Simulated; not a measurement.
# Co3Si: tests of the settings, part 2 of 4

Aim, for Co3Si: sweep the mixing step, then test the length of the Broyden history.

DFT PBE, scalar-relativistic, plane waves, PAW.

### Step 4. Mixing step set to 0.6

Contents of input.yaml:

```yaml
crystal:
  lattice:
    - [4.976470242, 0.0, 0.0]
    - [-2.488235121, 4.3097496507, 0.0]
    - [0.0, 0.0, 3.972794]
  atoms:
    - { symbol: Co, position: [0.167472, 0.334944, 0.75], spin: 1.12 }
    - { symbol: Co, position: [0.665056, 0.832528, 0.75], spin: 1.12 }
    - { symbol: Co, position: [0.167472, 0.832528, 0.75], spin: 1.12 }
    - { symbol: Co, position: [0.832528, 0.665056, 0.25], spin: 1.12 }
    - { symbol: Co, position: [0.334944, 0.167472, 0.25], spin: 1.12 }
    - { symbol: Co, position: [0.832528, 0.167472, 0.25], spin: 1.12 }
    - { symbol: Si, position: [0.6666666667, 0.3333333333, 0.75] }
    - { symbol: Si, position: [0.3333333333, 0.6666666667, 0.25] }
basis:
  ecutwfc: 420
kpoints:
  mp_grid: { grid: [12, 12, 10] }
hamiltonian:
  xc: pbe
scf:
  occupations: { method: gaussian, width: 0.1 }
  mixing: { beta: 0.6 }
  max_iter: 120
  lower_state_search: "off"
  initial_density: { chi_scale: 0, normalization: atom }
output:
  forces: true
  stress: true
  eigenvalues: true
  populations: true
magnetization:
  spin_polarized: true
```

Command:

```
$ dft run input.yaml --threads 2 --pin off --max-ram 5120MiB --backend cpu --events-out ev --progress --plain --runs-dir out
```

The program printed:

```text
Warning: RAYON_NUM_THREADS=2 ignored (pool sized by the plan → 2); use --threads N
Engine: dft, x86_64-unknown-linux-gnu
Pseudopotentials: kind: paw
Pseudopotential: Co, paw, valence charge 17, recommended cutoff 420 eV (normal), Co.paw
Pseudopotential: Si, paw, valence charge 4, recommended cutoff 420 eV (normal), Si.paw
Functional definition: PBE
  parameter kappa = 0.804
  parameter beta = 0.06672455060314922
  exchange = pbe_x(kappa = kappa, mu = beta*pi^2/3)
  correlation = pbe_c(beta = beta)
Crystal: 8 atoms, lattice volume = 85.206 Å³
Basis set: ecut = 420 eV, 1675 PW (Γ), exchange–correlation on 72×72×54 points (8 copies of the dense FFT grid, shifted against one another)
Bands: 71, of which v1, the nominal top of the filled ones, is band 55 counted from 1 (54 counted from 0)
Symmetry: 24 space group operations
Space group: P63/mmc (ITA 194), of the structure as read, at distance tolerance 4.4e-5 Å
Magnetic group: BNS 194.263 (UNI 1493), of the structure as read, at distance tolerance 4.4e-5 Å
k-points: 114 of 1440
Non-local potential: Co, projectors of the file, l = 0: 3, l = 1: 2, l = 2: 3, l = 3: 1
Non-local potential: Si, projectors of the file, l = 0: 2, l = 1: 2, l = 2: 2
PAW form: soft (Blöchl's): semilocal exchange-correlation on the pseudo side does not see the compensation charge
PAW one-centre angular grid: Co, 590 points (default); XC on 64 Gauss nodes
PAW one-centre angular grid: Si, 110 points (default); XC on 64 Gauss nodes
Initial density: superposition of atomic densities (neutral atoms: chi_scale 0, normalization atom)
Starting moments: Σ|m| = 6.72 μB on 6 of 8 sites
Initial wavefunctions: pseudopotential atomic-orbital guess
Functional: x = pbe(κ = 0.804, μ = 0.2195149727645171), c = pbe(β = 0.06672455060314922)
iter 1 solved again at ethr=1.73e-3 eV; its pass at ethr=3.10e-3 eV (dr2=1.90e0 eV) is discarded
SCF iter   1: F=—  HF=-32031.120636 eV  |F-HF|=—  |Δ(HF+E_count)|=         —  Δρ=2.21e-2 (↑1.94e-2 ↓2.21e-2)  dr2=1.87e0  dr2_m=1.03e-1  M=5.475 μB ∫|m|=5.868 μB  β_m=0.60  ethr=1.73e-3  ⟨swp⟩=1.3  Hψ=72422  notcnv=0
preconditioner: auto → Kerker (q_TF=auto, 2.847 Å⁻¹)  [metal: Δε(μ)=0.000 eV  Ē_g=7.470 eV  σ=0.100 eV  W_gap=0.00  n_scr=26 (ndim 8)  ℏωp=31.7 eV  f_vac=0.000  D(μ)=14.23/eV (n_scr^D=264)]
spin=Collinear: Kerker preconditioning applied to the charge; magnetization (m = ρ↑ − ρ↓) channel mixes plain (no charge-response kernel on spin).
SCF iter   2: F=—  HF=-32030.829440 eV  |F-HF|=—  |Δ(HF+E_count)|=   2.91e-1  Δρ=1.73e-2 (↑1.43e-2 ↓1.73e-2)  dr2=6.34e-1  dr2_m=2.11e-2  M=5.419 μB ∫|m|=5.971 μB  β_m=0.60  ethr=1.70e-3  ⟨swp⟩=3.0  Hψ=26313  notcnv=0
SCF iter   3: F=—  HF=-32030.748832 eV  |F-HF|=—  |Δ(HF+E_count)|=   8.06e-2  Δρ=1.96e-2 (↑1.96e-2 ↓1.42e-2)  dr2=7.60e-1  dr2_m=9.34e-3  M=5.424 μB ∫|m|=6.070 μB  β_m=1.00  ethr=5.76e-4  ⟨swp⟩=2.7  Hψ=31085  notcnv=0  defer=1670
SCF iter   4: F=—  HF=-32030.609783 eV  |F-HF|=—  |Δ(HF+E_count)|=   1.39e-1  Δρ=5.46e-3 (↑5.46e-3 ↓1.96e-3)  dr2=7.92e-3  dr2_m=8.02e-3  M=5.471 μB ∫|m|=6.203 μB  β_m=1.00  ethr=5.76e-4  ⟨swp⟩=2.0  Hψ=23595  notcnv=0  defer=1699
SCF iter   5: F=—  HF=-32030.607638 eV  |F-HF|=—  |Δ(HF+E_count)|=   2.14e-3  Δρ=3.41e-3 (↑4.23e-4 ↓3.41e-3)  dr2=5.45e-3  dr2_m=2.33e-3  M=5.524 μB ∫|m|=6.281 μB  β_m=1.00  ethr=7.20e-6  ⟨swp⟩=2.0  Hψ=31198  notcnv=0  defer=1673
SCF iter   6: F=—  HF=-32030.608634 eV  |F-HF|=—  |Δ(HF+E_count)|=   9.96e-4  Δρ=2.32e-3 (↑3.43e-4 ↓2.32e-3)  dr2=2.45e-3  dr2_m=1.24e-3  M=5.569 μB ∫|m|=6.338 μB  β_m=1.00  ethr=4.96e-6  ⟨swp⟩=1.1  Hψ=14553  notcnv=0  defer=1673
SCF iter   7: F=—  HF=-32030.608903 eV  |F-HF|=—  |Δ(HF+E_count)|=   2.69e-4  Δρ=9.57e-4 (↑9.42e-4 ↓9.57e-4)  dr2=7.36e-6  dr2_m=7.00e-4  M=5.602 μB ∫|m|=6.380 μB  β_m=0.60  ethr=2.23e-6  ⟨swp⟩=2.1  Hψ=21949  notcnv=0  defer=1673
Mixer restart at iter 7: flushing history
spin-set hold released at iteration 7 (site moments contracting): the magnetisation degrees of freedom join the quasi-Newton model from the next iteration; the mixer history was flushed
SCF iter   8: F=—  HF=-32030.609427 eV  |F-HF|=—  |Δ(HF+E_count)|=   5.24e-4  Δρ=1.23e-3 (↑1.23e-3 ↓9.23e-4)  dr2=5.96e-5  dr2_m=8.91e-4  M=5.627 μB ∫|m|=6.410 μB  β_m=0.56  ethr=6.69e-9  ⟨swp⟩=2.5  Hψ=29131  notcnv=0  defer=1673
SCF iter   9: F=—  HF=-32030.609850 eV  |F-HF|=—  |Δ(HF+E_count)|=   4.23e-4  Δρ=1.21e-3 (↑4.73e-4 ↓1.21e-3)  dr2=2.76e-4  dr2_m=5.40e-4  M=5.664 μB ∫|m|=6.456 μB  β_m=0.59  ethr=6.69e-9  ⟨swp⟩=2.5  Hψ=30404  notcnv=0  defer=1673
SCF iter  10: F=—  HF=-32030.609987 eV  |F-HF|=—  |Δ(HF+E_count)|=   1.37e-4  Δρ=4.74e-4 (↑4.74e-4 ↓2.21e-4)  dr2=3.45e-5  dr2_m=8.91e-5  M=5.704 μB ∫|m|=6.506 μB  β_m=0.80  ethr=6.69e-9  ⟨swp⟩=2.5  Hψ=31007  notcnv=0  defer=1673
SCF iter  11: F=—  HF=-32030.610000 eV  |F-HF|=—  |Δ(HF+E_count)|=   1.29e-5  Δρ=2.35e-4 (↑1.75e-4 ↓2.35e-4)  dr2=8.97e-5  dr2_m=9.45e-7  M=5.720 μB ∫|m|=6.526 μB  β_m=0.81  ethr=6.69e-9  ⟨swp⟩=2.6  Hψ=28994  notcnv=0  defer=1673
SCF iter  12: F=—  HF=-32030.609988 eV  |F-HF|=—  |Δ(HF+E_count)|=   1.19e-5  Δρ=7.70e-5 (↑5.82e-5 ↓7.70e-5)  dr2=9.43e-6  dr2_m=1.76e-7  M=5.720 μB ∫|m|=6.526 μB  β_m=0.69  ethr=6.69e-9  ⟨swp⟩=2.3  Hψ=27414  notcnv=0  defer=1673
SCF iter  13: F=—  HF=-32030.609986 eV  |F-HF|=—  |Δ(HF+E_count)|=   1.86e-6  Δρ=1.24e-5 (↑5.88e-6 ↓1.24e-5)  dr2=6.72e-8  dr2_m=2.35e-8  M=5.720 μB ∫|m|=6.526 μB  β_m=0.84  ethr=9.09e-11  ⟨swp⟩=8.7  Hψ=78880  notcnv=0
SCF iter  14: F=-32030.609986 eV  HF=-32030.609986 eV  |F-HF|=4.08e-9  |Δ(HF+E_count)|=   9.36e-8  Δρ=6.81e-6 (↑2.54e-6 ↓6.81e-6)  dr2=2.00e-8  dr2_m=7.25e-9  M=5.719 μB ∫|m|=6.526 μB  ethr=6.11e-11  ⟨swp⟩=3.0  Hψ=42490  notcnv=0
SCF 1 converged in 14 iterations: F = -32030.609986 eV  dr2 = 2.00e-8
SCF converged after 14 iterations
Magnetization: 5.7195 μB (57.8597 up, 52.1403 down)
Absolute magnetization: 6.5269 μB (∫|ρ↑−ρ↓|, with the PAW one-centre terms)
Spin contamination: 0.0753 ħ² per cell (⟨S²⟩ above its minimum at these occupations)
Per-site moments (μB) at R_I (Å): [(1.0159767756771612, 1.0095425152633817), (1.0159767756771603, 1.0095425152633815), (1.0159767756771596, 1.0095425152633817), (1.015976775677162, 1.0095425152633815), (1.0159767756771603, 1.0095425152633817), (1.0159767756771594, 1.0095425152633817), (-0.06757001402512919, 1.0095425152633815), (-0.06757001402512938, 1.0095425152633815)]
Free energy (F): -32030.609986 eV
Harris-Foulkes:  -32030.609986 eV  (|F-HF|=4.08e-9)
Internal energy: -32030.543138 eV  (E = F + TS)
E sigma→0 (E₀):  -32030.576562 eV
Entropy (-TS):   -0.066848 eV (-8.356 meV/atom)
Fermi energy:    18.068526 eV
--- Per-component energies (eV) ---
  E_band       = -1427.666264
  E_kinetic    = 2822.739800
  E_local      = -19210.330149  (includes V_loc(G=0)·N_el)
  E_nonlocal   = 2780.641511
  E_hartree    = 8230.533886
  E_xc         = -1071.348345
  E_vxc        = -1334.323825  (∫ρ·V_xc dr)
  E_paw        = -10121.962655  (= ΣΔE_a)
  E_vpaw       = -2947.443427  (= ΣTr[D̂ρ^β])
  E_aug_tail   = 0.000481  (compensation charges beyond the density's cutoff)
  E_ewald      = -15460.817665
  E_smearing   = -0.066848  (= −TS)
  E_closure    = 0.000000  (closes the sum)
  Σ components = -32030.609986   (vs F -32030.609986, Δ=0.00e0)
--- Forces (eV/Å), atoms counted from 1 ---
  atom   1  Co     0.00000000     0.14336879    -0.00000000
  atom   2  Co    -0.12416101    -0.07168439     0.00000000
  atom   3  Co     0.12416101    -0.07168439     0.00000000
  atom   4  Co    -0.00000000    -0.14336879     0.00000000
  atom   5  Co     0.12416101     0.07168439    -0.00000000
  atom   6  Co    -0.12416101     0.07168439    -0.00000000
  atom   7  Si     0.00000000     0.00000000    -0.00000000
  atom   8  Si    -0.00000000    -0.00000000     0.00000000
  max |Σ_I F_I| component: 7.05e-17 eV/Å
--- Stress (GPa, compression-positive) ---
        0.672587      -0.000000       0.000000
       -0.000000       0.672587       0.000000
        0.000000       0.000000       1.134393
  P = ⅓ Tr σ = 0.8265 GPa (8.265 kbar)
--- Band table (eV; the first three rows and the last of 228) ---
  k-point 0 ↑: bands = ["-77.4576", "-77.4188", "-77.4188", "-77.4136", "-77.3973", "-77.3973", "-40.9158", "-40.8540", "-40.8270", "-40.8270", "-40.7957", "-40.7199", "-40.7199", "-40.7162", "-40.7162", "-40.7078", "-40.7078", "-40.6701", "-40.6362", "-40.5930", "-40.5930", "-40.5725", "-40.5725", "-40.5454", "6.0892", "9.8010", "12.9385", "13.2104", "13.2104", "13.2550", "13.2550", "13.5096", "13.5723", "14.0606", "14.0606", "14.3912", "14.3912", "14.7400", "15.4352", "15.5104", "15.7037", "15.7037", "15.7169", "15.8768", "15.8768", "16.6976", "16.6976", "16.8144", "16.8144", "17.0073", "17.0073", "17.0147", "17.0147", "17.3648", "17.8401", "17.9310", "18.0142", "18.3348", "18.5515", "18.5515", "19.5064", "19.5064", "21.2077", "22.4108", "24.5364", "24.5364", "25.6970", "25.6970", "25.8214", "26.8205", "26.8205"]
  k-point 1 ↑: bands = ["-77.4566", "-77.4182", "-77.4182", "-77.4147", "-77.3978", "-77.3978", "-40.9121", "-40.8540", "-40.8298", "-40.8298", "-40.7950", "-40.7370", "-40.7370", "-40.7137", "-40.7137", "-40.6905", "-40.6905", "-40.6748", "-40.6340", "-40.5929", "-40.5929", "-40.5726", "-40.5726", "-40.5477", "6.1805", "9.7538", "12.9557", "13.2630", "13.2630", "13.2687", "13.2687", "13.3530", "13.5065", "14.0998", "14.0998", "14.3890", "14.3890", "14.7007", "15.5543", "15.5577", "15.6869", "15.7851", "15.7851", "15.8424", "15.8424", "16.6859", "16.6859", "16.7384", "16.7384", "17.0040", "17.0040", "17.0488", "17.0488", "17.2783", "17.7971", "17.9029", "18.0109", "18.3110", "18.4675", "18.4675", "19.4434", "19.4434", "21.6784", "22.0731", "24.3057", "24.3057", "25.2170", "25.2170", "26.2397", "26.4005", "26.9962"]
  k-point 2 ↑: bands = ["-77.4535", "-77.4178", "-77.4167", "-77.4167", "-77.3993", "-77.3993", "-40.9016", "-40.8540", "-40.8352", "-40.8352", "-40.7924", "-40.7628", "-40.7628", "-40.6987", "-40.6987", "-40.6884", "-40.6743", "-40.6743", "-40.6276", "-40.5923", "-40.5923", "-40.5731", "-40.5731", "-40.5541", "6.4499", "9.5929", "12.7801", "13.0046", "13.2911", "13.2911", "13.4161", "13.4161", "13.5690", "14.2120", "14.2120", "14.4021", "14.4021", "14.6901", "15.2846", "15.6972", "15.7507", "15.7507", "16.0079", "16.0079", "16.1863", "16.6022", "16.6022", "16.6371", "16.6371", "17.0179", "17.0179", "17.0251", "17.0564", "17.0564", "17.6044", "17.8959", "18.0015", "18.2406", "18.2406", "18.2411", "19.2443", "19.2443", "21.5072", "22.7412", "23.8267", "23.8267", "24.4072", "24.4072", "25.1998", "27.4826", "27.4826"]
  k-point 113 ↓: bands = ["-76.2038", "-76.2038", "-76.2017", "-76.2017", "-76.1885", "-76.1885", "-39.6295", "-39.6295", "-39.6145", "-39.6145", "-39.5936", "-39.5936", "-39.5180", "-39.5180", "-39.5141", "-39.5141", "-39.4705", "-39.4705", "-39.4597", "-39.4597", "-39.4310", "-39.4310", "-39.4138", "-39.4138", "9.0756", "9.0756", "11.2943", "11.2943", "12.5294", "12.5294", "14.5982", "14.5982", "14.6822", "14.6822", "15.5776", "15.5776", "15.6916", "15.6916", "15.9318", "15.9318", "16.5254", "16.5254", "16.7294", "16.7294", "16.8572", "16.8572", "17.3370", "17.3370", "17.5534", "17.5534", "17.9873", "17.9873", "18.1063", "18.1063", "18.4313", "18.4313", "18.7550", "18.7550", "18.8141", "18.8141", "21.2644", "21.2644", "23.0446", "23.0446", "23.6523", "23.6523", "27.0967", "27.0967", "27.4642", "27.4642", "29.3753"]
--- Löwdin populations: 8 sites ---
  site symbol       q [e]    m [muB]
     0     Co     16.6406     1.0202
     1     Co     16.6406     1.0202
     2     Co     16.6406     1.0202
     3     Co     16.6406     1.0202
     4     Co     16.6406     1.0202
     5     Co     16.6406     1.0202
     6     Si      4.4479    -0.1279
     7     Si      4.4479    -0.1279
  spilling = 0.011460 (of n_electrons = 110.000000)
```

Run time: 3.3 min. Hardware: 2 threads of AMD EPYC (Zen 3), shared host; peak memory 1.1 GiB.

Result: -4003.8221 eV/atom at zero smearing, pressure 0.83 GPa, largest force 0.143 eV/Å and no gap on the mesh. Site moments in spheres: Co +1.02 (×6), Si -0.07 (×2) μB; cell moment 5.72 μB.

[end of part 2 of 4]
